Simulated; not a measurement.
# HgIBr: one candidate structure

Aim: relax HgIBr from this start, structure listed in a database for this formula (Cmc2_1, No. 36), and see where it ends.

Computed with an electronic-structure code (DFT r2SCAN, scalar-relativistic, plane waves, PAW, unless a step's input says otherwise).

## Step 1: The system as given

It takes space group Cmc2_1 (No. 36, orthorhombic). Conventional cell: a = 5.036 Å, b = 7.126 Å, c = 13.226 Å, α = 90.00°, β = 90.00°, γ = 90.00°. Hg (site symmetry m) has 1 Br at 2.49 Å and 1 I at 2.64 Å in its first shell of neighbours. I (site symmetry m) has 1 Hg at 2.64 Å in its first shell of neighbours. Br (site symmetry m) is surrounded by 1 Hg at 2.49 Å.

Structure file:

```xyz
6
Lattice="2.5180 -3.5631 0.0000 2.5180 3.5631 0.0000 0.0000 0.0000 13.2261" Properties=species:S:1:pos:R:3 pbc="T T T"
Hg    2.5180   -2.3497    6.6292
Hg    2.5180    2.3497    0.0161
I     2.5180   -2.8113    1.7718
I     2.5180    2.8113    8.3848
Br    2.5180   -0.4858    4.9839
Br    2.5180    0.4858   11.5969
```

## Step 2: Probe: one point at the start

File input.yaml:

```yaml
crystal:
  lattice:
    - [2.5180209688, -3.5630538295, 0.0]
    - [2.5180209688, 3.5630538295, 0.0]
    - [0.0, 0.0, 13.22607505]
  atoms:
    - { symbol: Hg, position: [0.82972436, 0.17027564, 0.50121829] }
    - { symbol: Hg, position: [0.17027564, 0.82972436, 0.00121829] }
    - { symbol: I, position: [0.89450345, 0.10549655, 0.13395965] }
    - { symbol: I, position: [0.10549655, 0.89450345, 0.63395965] }
    - { symbol: Br, position: [0.56817029, 0.43182971, 0.37682106] }
    - { symbol: Br, position: [0.43182971, 0.56817029, 0.87682106] }
basis:
  ecutwfc: 500
kpoints:
  mp_grid: { grid: [4, 4, 2] }
hamiltonian:
  xc: r2scan
scf:
  occupations: { method: gaussian, width: 0.1 }
  lower_state_search: "off"
output:
  forces: true
  stress: true
  eigenvalues: true
```

Launch:

```bash
$ dft run input.yaml --threads 1 --pin off --max-ram 2560MiB --backend cpu --events-out ev --progress --plain --runs-dir out
```

Output (excerpt; [...] marks lines left out):

```text
[...]
SCF converged after 7 iterations
Free energy (F): -48300.171179 eV
[...]
E sigma→0 (E₀):  -48300.171179 eV
Fermi energy:    4.578318 eV
[...]
--- Forces (eV/Å), atoms counted from 1 ---
  atom   1  Hg    -0.00000000     0.01683068    -0.01788797
  atom   2  Hg     0.00000000    -0.01683068    -0.01788797
  atom   3  I      0.00000000    -0.02261066    -0.03028327
  atom   4  I      0.00000000     0.02261066    -0.03028327
  atom   5  Br     0.00000000    -0.05304198     0.04814931
  atom   6  Br    -0.00000000     0.05304198     0.04814931
[...]
--- Stress (GPa, compression-positive) ---
       -0.053577       0.000000       0.000000
        0.000000      -0.153501      -0.000000
        0.000000      -0.000000      -0.173539
  P = ⅓ Tr σ = -0.1269 GPa (-1.269 kbar)
--- Band table (eV; the first three rows and the last of 14) ---
[...]
```

Wall time 33 s (1 thread of Arm Neoverse V1, shared host); peak memory 0.84 GiB.

The probe gives pressure -0.1 GPa, largest force 0.07 eV/Å, gap on this mesh 2.66 eV. By this gap the next run takes a mesh of 6×6×2 and a smearing of 0.02 eV.

## Step 3: Full relaxation

Edit input.yaml of step 2 so:

```diff
@@ -15,3 +15,3 @@
 kpoints:
-  mp_grid: { grid: [4, 4, 2] }
+  mp_grid: { grid: [6, 6, 2] }
 hamiltonian:
@@ -19,4 +19,3 @@
 scf:
-  occupations: { method: gaussian, width: 0.1 }
-  lower_state_search: "off"
+  occupations: { method: gaussian, width: 0.02 }
 output:
@@ -25 +24,6 @@
   eigenvalues: true
+relax:
+  adjacent_minimum: "off"
+  f_tol: 0.01
+  max_steps: 80
+  cell: { stress_tol: 0.05 }
```

Launch:

```bash
$ dft run input.yaml --threads 1 --pin off --max-ram 2560MiB --backend cpu --events-out ev --progress --plain --runs-dir out
```

Output:

```text
Warning: RAYON_NUM_THREADS=1 ignored (pool sized by the plan → 1); use --threads N
Engine: dft, aarch64-unknown-linux-gnu
Pseudopotentials: kind: paw
Pseudopotential: Hg, paw, valence charge 20, recommended cutoff 500 eV (meta_gga), Hg.paw
Pseudopotential: I, paw, valence charge 17, recommended cutoff 500 eV (meta_gga), I.paw
Pseudopotential: Br, paw, valence charge 7, recommended cutoff 500 eV (meta_gga), Br.paw
Functional definition: r2SCAN
  parameter k0 = 0.174
  parameter k1 = 0.065
  parameter a1 = 4.9479
  exchange = r2scan_x(k0 = k0, k1 = k1, a1 = a1)
  correlation = r2scan_c
Crystal: 6 atoms, lattice volume = 237.325 Å³
Basis set: ecut = 500 eV, 5989 PW (Γ), exchange–correlation on 128×128×400 points (64 copies of the dense FFT grid, shifted against one another)
Bands: 53, of which v1, the nominal top of the filled ones, is band 44 counted from 1 (43 counted from 0)
Symmetry: 4 space group operations
Space group: Cmc21 (ITA 36), of the structure as read, at distance tolerance 6.2e-5 Å
k-points: 26 of 72
Non-local potential: Hg, projectors of the file, l = 0: 3, l = 1: 2, l = 2: 2, l = 3: 1
Non-local potential: I, projectors of the file, l = 0: 2, l = 1: 2, l = 2: 2, l = 3: 2
Non-local potential: Br, projectors of the file, l = 0: 2, l = 1: 2, l = 2: 2
PAW form: soft (Blöchl's): semilocal exchange-correlation on the pseudo side does not see the compensation charge
PAW frozen core: Hg, regenerated for the run's functional (the file was generated under x = pbe(κ = 0.804, μ = 0.2195149727645171), c = pbe(β = 0.06672455060314922))
PAW frozen core: I, regenerated for the run's functional (the file was generated under x = pbe(κ = 0.804, μ = 0.2195149727645171), c = pbe(β = 0.06672455060314922))
PAW frozen core: Br, regenerated for the run's functional (the file was generated under x = pbe(κ = 0.804, μ = 0.2195149727645171), c = pbe(β = 0.06672455060314922))
PAW one-centre angular grid: Hg, 590 points (default); XC on 160 Gauss nodes
PAW one-centre angular grid: I, 590 points (default); XC on 160 Gauss nodes
PAW one-centre angular grid: Br, 302 points (default); XC on 160 Gauss nodes
Initial density: superposition of atomic densities (neutral atoms: chi_scale 0, normalization atom), corrected by the library's trained network
Initial wavefunctions: pseudopotential atomic-orbital guess
Functional: x = r2scan, c = r2scan; τ floored in thin density (d = 2e-4 eV/Å³)
SCF iter   1: F=—  HF=-48300.169091 eV  |F-HF|=—  |Δ(HF+E_count)|=         —  Δρ=4.89e-3  dr2=4.50e-2  dr2_τ=5.94e-2  ethr=1.77e-3  ⟨swp⟩=9.5  Hψ=6363  notcnv=0  defer=7
preconditioner: auto → Resta (q_TF=auto, 2.312 Å⁻¹)  ε∞=3.4  [insulator: Δε(μ)=2.631 eV  Ē_g=11.193 eV  σ=0.020 eV  W_gap=1.00  n_scr=50 (ndim 8)  ℏωp=17.4 eV  f_vac=0.186  D(μ)=0.00/eV (n_scr^D=0)  ε∞_Penn≈3.4]
SCF iter   2: F=—  HF=-48300.180377 eV  |F-HF|=—  |Δ(HF+E_count)|=   1.13e-2  Δρ=2.19e-3  dr2=6.12e-3  dr2_τ=1.45e-3  ethr=5.11e-5  ⟨swp⟩=3.1  Hψ=2573  notcnv=0  defer=65
SCF iter   3: F=—  HF=-48300.181388 eV  |F-HF|=—  |Δ(HF+E_count)|=   1.01e-3  Δρ=6.52e-4  dr2=9.47e-4  dr2_τ=2.88e-5  ethr=6.96e-6  ⟨swp⟩=3.0  Hψ=2626  notcnv=0  defer=65
SCF iter   4: F=—  HF=-48300.181523 eV  |F-HF|=—  |Δ(HF+E_count)|=   1.35e-4  Δρ=1.57e-4  dr2=6.40e-5  dr2_τ=1.25e-5  ethr=1.08e-6  ⟨swp⟩=2.0  Hψ=1937  notcnv=0  defer=65
SCF iter   5: F=—  HF=-48300.181539 eV  |F-HF|=—  |Δ(HF+E_count)|=   1.66e-5  Δρ=5.33e-5  dr2=7.41e-6  dr2_τ=3.53e-7  ethr=7.27e-8  ⟨swp⟩=3.0  Hψ=2564  notcnv=0  defer=65
SCF iter   6: F=—  HF=-48300.181545 eV  |F-HF|=—  |Δ(HF+E_count)|=   5.82e-6  Δρ=1.06e-5  dr2=3.81e-7  dr2_τ=2.53e-8  ethr=8.43e-9  ⟨swp⟩=2.0  Hψ=1833  notcnv=0  defer=65
SCF iter   7: F=-48300.181545 eV  HF=-48300.181545 eV  |F-HF|=3.26e-8  |Δ(HF+E_count)|=   3.04e-7  Δρ=4.05e-6  dr2=5.68e-8  dr2_τ=2.49e-9  ethr=1.14e-10  ⟨swp⟩=13.7  Hψ=6974  notcnv=0
SCF 1 converged in 7 iterations: F = -48300.181545 eV  dr2 = 5.68e-8
relax step   1: F+E_penalty+E_count = -48300.18154545 eV  Δ(F+E_penalty+E_count) = +0.000e0 eV  max|allowed force component| = 5.254e-2 eV/Å  Δτ_max = 0.0000 Å  P = -0.158 GPa  Ω = 237.325 Å³  (7 SCF iters, dr2 threshold 1.00e-7 eV, accepted)
Crystal: 6 atoms, lattice volume = 236.331 Å³
Basis set: ecut = 500 eV, 5969 PW (Γ), exchange–correlation on 128×128×400 points (64 copies of the dense FFT grid, shifted against one another)
Initial density: handed on by an earlier stage of this run
Initial wavefunctions: those handed on with the density
iter 1 solved again at ethr=2.81e-5 eV; its pass at ethr=3.10e-3 eV (dr2=2.47e-2 eV) is discarded
SCF iter   1: F=—  HF=-48299.919526 eV  |F-HF|=—  |Δ(HF+E_count)|=         —  Δρ=4.36e-3  dr2=2.73e-2  dr2_τ=6.73e-1  ethr=2.81e-5  ⟨swp⟩=3.9  Hψ=6450  notcnv=0
preconditioner: auto → Resta (q_TF=auto, 2.314 Å⁻¹)  ε∞=3.4  [insulator: Δε(μ)=2.688 eV  Ē_g=11.175 eV  σ=0.020 eV  W_gap=1.00  n_scr=50 (ndim 8)  ℏωp=17.4 eV  f_vac=0.188  D(μ)=0.00/eV (n_scr^D=0)  ε∞_Penn≈3.4]
SCF iter   2: F=—  HF=-48300.180545 eV  |F-HF|=—  |Δ(HF+E_count)|=   2.61e-1  Δρ=2.04e-3  dr2=3.49e-3  dr2_τ=1.15e-3  ethr=2.81e-5  ⟨swp⟩=4.2  Hψ=3212  notcnv=0
SCF iter   3: F=—  HF=-48300.181826 eV  |F-HF|=—  |Δ(HF+E_count)|=   1.28e-3  Δρ=1.07e-3  dr2=9.21e-4  dr2_τ=1.51e-4  ethr=3.96e-6  ⟨swp⟩=3.0  Hψ=2655  notcnv=0
SCF iter   4: F=—  HF=-48300.182422 eV  |F-HF|=—  |Δ(HF+E_count)|=   5.96e-4  Δρ=1.54e-4  dr2=5.46e-5  dr2_τ=5.13e-6  ethr=1.05e-6  ⟨swp⟩=2.6  Hψ=2472  notcnv=0
SCF iter   5: F=—  HF=-48300.182454 eV  |F-HF|=—  |Δ(HF+E_count)|=   3.14e-5  Δρ=4.27e-5  dr2=5.70e-6  dr2_τ=1.70e-7  ethr=6.20e-8  ⟨swp⟩=2.5  Hψ=2228  notcnv=0
SCF iter   6: F=—  HF=-48300.182455 eV  |F-HF|=—  |Δ(HF+E_count)|=   1.84e-6  Δρ=1.37e-5  dr2=5.84e-7  dr2_τ=5.64e-8  ethr=6.48e-9  ⟨swp⟩=2.2  Hψ=1959  notcnv=0
SCF iter   7: F=-48300.182456 eV  HF=-48300.182456 eV  |F-HF|=5.34e-9  |Δ(HF+E_count)|=   1.30e-7  Δρ=3.33e-6  dr2=3.47e-8  dr2_τ=3.72e-9  ethr=1.96e-10  ⟨swp⟩=8.1  Hψ=6482  notcnv=0
SCF 2 converged in 7 iterations: F = -48300.182456 eV  dr2 = 3.47e-8
relax step   2: F+E_penalty+E_count = -48300.18245563 eV  Δ(F+E_penalty+E_count) = -9.102e-4 eV  max|allowed force component| = 3.603e-2 eV/Å  Δτ_max = 0.0478 Å  P = +0.115 GPa  Ω = 236.331 Å³  energy of the carried Pulay correction = +1.751e-4 eV  (7 SCF iters, dr2 threshold 1.73e-7 eV, accepted)
Crystal: 6 atoms, lattice volume = 236.821 Å³
Basis set: ecut = 500 eV, 5973 PW (Γ), exchange–correlation on 128×128×400 points (64 copies of the dense FFT grid, shifted against one another)
iter 1 solved again at ethr=2.11e-6 eV; its pass at ethr=3.10e-3 eV (dr2=1.85e-3 eV) is discarded
SCF iter   1: F=—  HF=-48300.168210 eV  |F-HF|=—  |Δ(HF+E_count)|=         —  Δρ=1.12e-3  dr2=2.10e-3  dr2_τ=3.56e-2  ethr=2.11e-6  ⟨swp⟩=3.2  Hψ=6110  notcnv=0
preconditioner: auto → Resta (q_TF=auto, 2.313 Å⁻¹)  ε∞=3.4  [insulator: Δε(μ)=2.687 eV  Ē_g=11.170 eV  σ=0.020 eV  W_gap=1.00  n_scr=50 (ndim 8)  ℏωp=17.4 eV  f_vac=0.188  D(μ)=0.00/eV (n_scr^D=0)  ε∞_Penn≈3.4]
SCF iter   2: F=—  HF=-48300.182900 eV  |F-HF|=—  |Δ(HF+E_count)|=   1.47e-2  Δρ=5.00e-4  dr2=2.47e-4  dr2_τ=6.23e-5  ethr=2.11e-6  ⟨swp⟩=2.1  Hψ=2758  notcnv=0
SCF iter   3: F=—  HF=-48300.182981 eV  |F-HF|=—  |Δ(HF+E_count)|=   8.05e-5  Δρ=2.59e-4  dr2=6.16e-5  dr2_τ=7.89e-6  ethr=2.80e-7  ⟨swp⟩=2.1  Hψ=2232  notcnv=0
SCF iter   4: F=—  HF=-48300.183029 eV  |F-HF|=—  |Δ(HF+E_count)|=   4.84e-5  Δρ=4.59e-5  dr2=4.81e-6  dr2_τ=3.44e-7  ethr=7.00e-8  ⟨swp⟩=2.5  Hψ=2460  notcnv=0
SCF iter   5: F=—  HF=-48300.183030 eV  |F-HF|=—  |Δ(HF+E_count)|=   1.31e-6  Δρ=1.17e-5  dr2=4.28e-7  dr2_τ=1.10e-8  ethr=5.46e-9  ⟨swp⟩=3.0  Hψ=2479  notcnv=0
SCF iter   6: F=-48300.183030 eV  HF=-48300.183030 eV  |F-HF|=3.06e-10  |Δ(HF+E_count)|=   1.32e-7  Δρ=3.65e-6  dr2=3.78e-8  dr2_τ=2.06e-9  ethr=9.22e-11  ⟨swp⟩=8.8  Hψ=6196  notcnv=0
SCF 3 converged in 6 iterations: F = -48300.183030 eV  dr2 = 3.78e-8
relax step   3: F+E_penalty+E_count = -48300.18303043 eV  Δ(F+E_penalty+E_count) = -5.748e-4 eV  max|allowed force component| = 5.722e-3 eV/Å  Δτ_max = 0.0174 Å  P = +0.001 GPa  Ω = 236.821 Å³  energy of the carried Pulay correction = +8.866e-5 eV  (6 SCF iters, dr2 threshold 8.11e-8 eV, accepted)
[... 12 lines left out ...]
relax step   4: F+E_penalty+E_count = -48300.18323157 eV  Δ(F+E_penalty+E_count) = -2.011e-4 eV  max|allowed force component| = 5.417e-3 eV/Å  Δτ_max = 0.0059 Å  P = -0.017 GPa  Ω = 236.914 Å³  energy of the carried Pulay correction = +7.231e-5 eV  (8 SCF iters, accepted)
[... 15 lines left out ...]
relax step   5: F+E_penalty+E_count = -48300.18388293 eV  Δ(F+E_penalty+E_count) = -6.514e-4 eV  max|allowed force component| = 7.796e-3 eV/Å  Δτ_max = 0.0304 Å  P = -0.034 GPa  Ω = 236.899 Å³  energy of the carried Pulay correction = +7.490e-5 eV  (10 SCF iters, accepted)
[... 12 lines left out ...]
relax step   6: F+E_penalty+E_count = -48300.18423751 eV  Δ(F+E_penalty+E_count) = -3.546e-4 eV  max|allowed force component| = 6.120e-3 eV/Å  Δτ_max = 0.0218 Å  P = -0.018 GPa  Ω = 236.584 Å³  energy of the carried Pulay correction = +1.305e-4 eV  (7 SCF iters, dr2 threshold 7.47e-9 eV, accepted)
[... 14 lines left out ...]
relax step   7: F+E_penalty+E_count = -48300.18452154 eV  Δ(F+E_penalty+E_count) = -2.840e-4 eV  max|allowed force component| = 8.351e-3 eV/Å  Δτ_max = 0.0158 Å  P = +0.006 GPa  Ω = 236.101 Å³  energy of the carried Pulay correction = +2.157e-4 eV  (9 SCF iters, accepted)
Initial wavefunctions: pseudopotential atomic-orbital guess (no wavefunctions were taken with the density)
iter 1 solved again at ethr=2.00e-6 eV; its pass at ethr=3.10e-3 eV (dr2=1.76e-3 eV) is discarded
SCF iter   1: F=—  HF=-48300.183732 eV  |F-HF|=—  |Δ(HF+E_count)|=         —  Δρ=1.53e-4  dr2=1.25e-6  dr2_τ=3.59e-6  ethr=2.00e-6  ⟨swp⟩=4.0  Hψ=10377  notcnv=0
eigensolver tolerance schedule: the retry pair's looser diagonalisation over-reported the residual by 1405.34 of it (diagonalisation noise at 9.67 of the residual, at the tolerance the schedule requests for it); recorded, not acted on — ethr = c·dr2/N_el stays at c = 1.0e-1
preconditioner: auto → Resta (q_TF=auto, 2.314 Å⁻¹)  ε∞=3.4  [insulator: Δε(μ)=2.648 eV  Ē_g=11.175 eV  σ=0.020 eV  W_gap=1.00  n_scr=50 (ndim 8)  ℏωp=17.4 eV  f_vac=0.186  D(μ)=0.00/eV (n_scr^D=0)  ε∞_Penn≈3.4]
SCF iter   2: F=—  HF=-48300.184521 eV  |F-HF|=—  |Δ(HF+E_count)|=   7.89e-4  Δρ=7.71e-5  dr2=3.08e-7  dr2_τ=5.95e-6  ethr=1.42e-9  ⟨swp⟩=3.0  Hψ=2746  notcnv=0
SCF iter   3: F=—  HF=-48300.184464 eV  |F-HF|=—  |Δ(HF+E_count)|=   5.73e-5  Δρ=4.94e-6  dr2=6.93e-9  dr2_τ=2.29e-8  ethr=3.50e-10  ⟨swp⟩=2.0  Hψ=2055  notcnv=0
SCF iter   4: F=—  HF=-48300.184463 eV  |F-HF|=—  |Δ(HF+E_count)|=   2.57e-7  Δρ=5.91e-7  dr2=5.23e-10  dr2_τ=1.03e-10  ethr=7.87e-12  ⟨swp⟩=2.0  Hψ=2372  notcnv=0
SCF iter   5: F=-48300.184463 eV  HF=-48300.184463 eV  |F-HF|=1.02e-10  |Δ(HF+E_count)|=   1.35e-9  Δρ=1.33e-7  dr2=4.70e-11  dr2_τ=5.22e-12  ethr=1.00e-12  ⟨swp⟩=8.6  Hψ=6726  notcnv=0
SCF 8 converged in 5 iterations: F = -48300.184463 eV  dr2 = 4.70e-11
relax step   8: F+E_penalty+E_count = -48300.18446327 eV  Δ(F+E_penalty+E_count) = +5.826e-5 eV  max|allowed force component| = 8.354e-3 eV/Å  Δτ_max = 0.0000 Å  P = +0.006 GPa  Ω = 236.101 Å³  stress off target by 2.76e-2 GPa  SCF on the basis re-selected at this cell (its energy is not comparable with the rows above)  (5 SCF iters)
basis re-selected at this cell: Δ(F+E_penalty+E_count) = +5.826e-5 eV, ΔP = -0.000 GPa vs the last step (what re-selecting the basis moved, of the pressure what is left beyond the Pulay correction that the steps carried, after the strain that the cell walked since its last selection, with what the two solves' SCF thresholds leave and, on support functions, any second-order correction that the steps lacked; it is no measure of the basis error at this ecutwfc). This SCF's stress stands 2.76e-2 GPa from its target on what of the cell is left free (relax.cell.stress_tol is 5.00e-2 GPa) and its largest allowed force component is 8.35e-3 eV/Å (relax.f_tol is 1.00e-2 eV/Å): within both
SCF converged after 5 iterations
Free energy (F): -48300.184463 eV
Harris-Foulkes:  -48300.184463 eV  (|F-HF|=1.02e-10)
Internal energy: -48300.184463 eV  (E = F + TS)
E sigma→0 (E₀):  -48300.184463 eV
Fermi energy:    4.652663 eV
--- Per-component energies (eV) ---
  E_band       = -2086.975699
  E_kinetic    = 1847.554875
  E_local      = -13517.229449  (includes V_loc(G=0)·N_el)
  E_nonlocal   = 108.340266
  E_hartree    = 6142.212500
  E_xc         = -1155.202772
  E_vxc        = -1082.018345  (∫ρ·V_xc dr)
  E_paw        = -34160.665411  (= ΣΔE_a)
  E_vpaw       = -1796.150674  (= ΣTr[D̂ρ^β])
  E_aug_tail   = 0.000727  (compensation charges beyond the density's cutoff)
  E_vtau       = 68.101590  (kinetic-family band-sum trace: ∫τ·v_τ [+ j·A + Jᵃ·Aᵃ] dr)
  E_ewald      = -7564.727063
  E_core_change = -0.468137  (= ΣΔE_core)
  E_smearing   = -0.000000  (= −TS)
  E_closure    = 0.000000  (closes the sum)
  Σ components = -48300.184463   (vs F -48300.184463, Δ=0.00e0)
--- Forces (eV/Å), atoms counted from 1 ---
  atom   1  Hg    -0.00000000     0.00516878    -0.00091111
  atom   2  Hg     0.00000000    -0.00516878    -0.00091111
  atom   3  I     -0.00000000     0.00835391     0.00240015
  atom   4  I      0.00000000    -0.00835391     0.00240015
  atom   5  Br    -0.00000000     0.00269684    -0.00148943
  atom   6  Br     0.00000000    -0.00269684    -0.00148943
  max |Σ_I F_I| component: 7.89e-7 eV/Å
--- Stress (GPa, compression-positive) ---
       -0.018424       0.000000      -0.000000
        0.000000       0.007586      -0.000000
       -0.000000      -0.000000       0.027640
  P = ⅓ Tr σ = 0.0056 GPa (0.056 kbar)
--- Band table (eV; the first three rows and the last of 26) ---
  k-point 0: bands = ["-112.6263", "-112.6263", "-60.6094", "-60.6094", "-60.4190", "-60.4190", "-60.4174", "-60.4174", "-41.3888", "-41.3888", "-41.3171", "-41.3171", "-41.3166", "-41.3166", "-41.1297", "-41.1297", "-41.1284", "-41.1284", "-10.9049", "-10.8854", "-8.5911", "-8.5353", "-3.2524", "-3.1704", "-2.7241", "-2.7092", "-2.7082", "-2.7017", "-2.3044", "-2.3038", "-2.2411", "-2.2394", "-0.1648", "0.1361", "1.3489", "1.7877", "2.4155", "2.5245", "2.5399", "2.8151", "3.2057", "3.2129", "3.3094", "3.3135", "5.9762", "6.9227", "8.3066", "8.4321", "9.4664", "9.4975", "11.6906", "11.7704", "11.9492"]
  k-point 1: bands = ["-112.6263", "-112.6263", "-60.6094", "-60.6094", "-60.4190", "-60.4190", "-60.4174", "-60.4174", "-41.3888", "-41.3888", "-41.3171", "-41.3171", "-41.3166", "-41.3166", "-41.1297", "-41.1297", "-41.1284", "-41.1284", "-10.8953", "-10.8953", "-8.5632", "-8.5632", "-3.2102", "-3.2102", "-2.7139", "-2.7139", "-2.7087", "-2.7087", "-2.3041", "-2.3041", "-2.2403", "-2.2403", "-0.0423", "-0.0423", "1.6304", "1.6304", "2.5321", "2.5321", "2.5416", "2.5416", "3.2094", "3.2094", "3.3290", "3.3290", "6.4451", "6.4451", "8.3848", "8.3848", "9.4831", "9.4831", "11.5928", "11.5928", "12.6749"]
  k-point 2: bands = ["-112.6263", "-112.6263", "-60.6094", "-60.6094", "-60.4190", "-60.4190", "-60.4174", "-60.4174", "-41.3888", "-41.3888", "-41.3170", "-41.3170", "-41.3166", "-41.3166", "-41.1297", "-41.1297", "-41.1284", "-41.1284", "-10.8803", "-10.8643", "-8.5462", "-8.5007", "-3.2271", "-3.1458", "-2.7210", "-2.7112", "-2.6723", "-2.6628", "-2.3037", "-2.3021", "-2.2400", "-2.2388", "-0.1445", "0.0179", "1.2745", "1.6779", "2.2016", "2.2888", "2.4936", "2.6439", "2.8369", "2.9537", "3.2406", "3.2885", "6.3022", "6.8821", "8.7521", "8.8584", "9.4060", "9.5531", "11.2683", "11.8680", "12.0405"]
  k-point 25: bands = ["-112.6263", "-112.6263", "-60.6095", "-60.6095", "-60.4191", "-60.4191", "-60.4174", "-60.4174", "-41.3889", "-41.3889", "-41.3168", "-41.3168", "-41.3164", "-41.3164", "-41.1295", "-41.1295", "-41.1285", "-41.1285", "-10.7522", "-10.7522", "-8.2985", "-8.2985", "-3.0231", "-3.0231", "-2.6072", "-2.6072", "-2.5986", "-2.5986", "-2.3009", "-2.3009", "-2.2358", "-2.2358", "-0.3063", "-0.3063", "0.7116", "0.7116", "1.6687", "1.6687", "1.7111", "1.7111", "2.7947", "2.7947", "2.9204", "2.9204", "6.2648", "6.2648", "8.8778", "8.8778", "10.2577", "10.2577", "10.4606", "10.4606", "12.5576"]
--- Relaxed structure (7 steps of the walk, 7 accepted, 1 SCFs on fresh bases) ---
  F+E_penalty+E_count = -48300.18446327 eV   max|allowed force component| = 8.354e-3 eV/Å   (the final SCF, on the basis selected at the relaxed cell)
  cell:  # Å, volume = 236.1014 Å³
    - [2.451450444007141, -3.611114662049862, 5.063040781125499e-33]
    - [2.451450444007141, 3.611114662049862, -7.128950766924918e-33]
    - [-5.4256658020900324e-33, -2.262836922198687e-32, 13.33534245432002]
  atoms:
    - { symbol: Hg, position: [0.8387369994605973, 0.16126300053940262, 0.5010346167957181] }
    - { symbol: Hg, position: [0.16126300053940262, 0.8387369994605973, 0.0010346167957181376] }
    - { symbol: I, position: [0.893169333645093, 0.10683066635490684, 0.1344569877131441] }
    - { symbol: I, position: [0.10683066635490684, 0.893169333645093, 0.6344569877131443] }
    - { symbol: Br, position: [0.5838149056072108, 0.4161850943927891, 0.37650739549113776] }
    - { symbol: Br, position: [0.4161850943927891, 0.5838149056072108, 0.8765073954911381] }
```

Run time: 9 min. Hardware: 1 thread of Arm Neoverse V1, shared host; peak memory 0.92 GiB.

Relaxation path:

| step | energy from step 1 (eV/cell) | largest force component (eV/Å) | pressure (GPa) | volume (Å³) |
| --- | --- | --- | --- | --- |
| 1 | 0.0000 | 0.0525 | -0.16 | 237.32 |
| 2 | -0.0009 | 0.0360 | 0.11 | 236.33 |
| 3 | -0.0015 | 0.0057 | 0.00 | 236.82 |
| 4 | -0.0017 | 0.0054 | -0.02 | 236.91 |
| 5 | -0.0023 | 0.0078 | -0.03 | 236.90 |
| 6 | -0.0027 | 0.0061 | -0.02 | 236.58 |
| 7 | -0.0030 | 0.0084 | 0.01 | 236.10 |
| 8 | -0.0029 | 0.0084 | 0.01 | 236.10 |

Step 1 is the start. Step 8 repeats the geometry before it on a plane-wave basis chosen anew for that cell, so its energy need not be comparable with the rows above.

Lengths and angles in the start's conventional setting:

|  | before | after | change |
| --- | --- | --- | --- |
| a (Å) | 5.036 | 4.903 | -2.6 % |
| b (Å) | 7.126 | 7.222 | +1.3 % |
| c (Å) | 13.226 | 13.335 | +0.8 % |
| volume (Å³/atom) | 39.55 | 39.35 | -0.5 % |
| shortest distance (Å) | 2.486 | 2.479 | -0.3 % |
| space group (0.01 Å) | Cmc2_1 | Cmc2_1 | same |

Forces and stress were held to the start's 4 operations: a distortion of lower symmetry was not tested.

(Continued in part 2 of 2.)
